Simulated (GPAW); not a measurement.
Runs of GPAW 26.7.0 on Ti3Se. It takes space group P-6m2 (No. 187, hexagonal). Conventional cell: a = 3.197 Å, b = 3.197 Å, c = 7.943 Å, α = 90.00°, β = 90.00°, γ = 120.00°. Around Se (site symmetry -6m2) lie 6 Ti at 2.58 Å. Ti (site symmetry -6m2) is surrounded by 12 Ti at 2.85 to 3.20 Å. Ti (site symmetry 3m) has 3 Se at 2.58 Å and 3 Ti at 2.85 Å as nearest neighbours. The cell comes from a database or a generator and needn't be the stable form of this composition.

| task | level | potentials or basis | cell | optimizer | fmax | max steps | convergence | band path | gap on the mesh (eV) | pressure (GPa) | relaxed volume (Å³/atom) | largest force (eV/Å) |
| --- | --- | --- | --- | --- | --- | --- | --- | --- | --- | --- | --- | --- |
| relaxation of cell and atoms | PBEsol+D3(BJ) | PAW data sets generated in the run's folder for this functional, pw | relaxed | BFGS | 0.02 eV/Å | 60 | density=1e-05 forces=0.0001 | - | none | 0.0 | 16.11 | - |
| relaxation of cell and atoms | PBEsol+D4 | PAW data sets generated in the run's folder for this functional, pw | relaxed | BFGS | 0.02 eV/Å | 60 | density=1e-05 forces=0.0001 | - | none | 0.0 | 16.67 | 0.01 |
| relaxation of cell and atoms | PBEsol+D3 | PAW data sets generated in the run's folder for this functional, pw | relaxed | BFGS | 0.02 eV/Å | 60 | density=1e-05 forces=0.0001 | - | none | 0.1 | (a) | - |
| band structure | r2SCAN | GPAW PAW data sets (gpaw-data 1.2.1), pw | as given | - | - | - | - | GMKGALHA,LM,KH | - | -0.9 | - | 0.06 |
| relaxation of cell and atoms | PBEsol+D3(BJ)+ATM | PAW data sets generated in the run's folder for this functional, pw | relaxed | BFGS | 0.02 eV/Å | 60 | density=1e-05 forces=0.0001 | - | none | 0.1 | (b) | - |
| relaxation of cell and atoms | PBEsol | PAW data sets generated in the run's folder for this functional, pw | relaxed | BFGS | 0.02 eV/Å | 60 | density=1e-05 forces=0.0001 | - | none | -0.1 | 16.89 | - |

Alike in all rows: no spin polarisation; k mesh 6 × 6 × 3; cutoff (eV) 600; smearing fermi-dirac 0.05 eV; the mesh is coarse, so values aren't converged.

Q: Estimate the missing entries.

A: (a) 16.41; (b) 16.23.

Caveats: all runs use coarse meshes; the real-space grid changes only in steps as the cell moves (some runs); pairwise dispersion overbinds metals, which lowers pressure and volume (some runs); the PAW data sets were made with another functional, which shifts forces and pressure a little (some runs).

A k mesh can miss the band edges, and the runs leave out spin-orbit coupling on Se.

A gap of «none» marks a metal or a gap under the smearing width.

Runs at the PBE level aren't shown here.

Time and hardware: 6 timed runs behind this (inputs of 4 atoms) took 2.4 to 5.3 min of wall time each (median 4.3 min), on one thread of Arm Neoverse V2 or Intel Xeon Platinum 8375C (Ice Lake). For example: PBEsol cell relaxation, 2.4 min; PBEsol+D3 cell relaxation, 4 min; PBEsol+D3(BJ) cell relaxation, 4.4 min; PBEsol+D4 cell relaxation, 5.1 min; r2SCAN band structure, 5.3 min. Each time covers all that its run computed. The hosts were shared, so the times are rough.
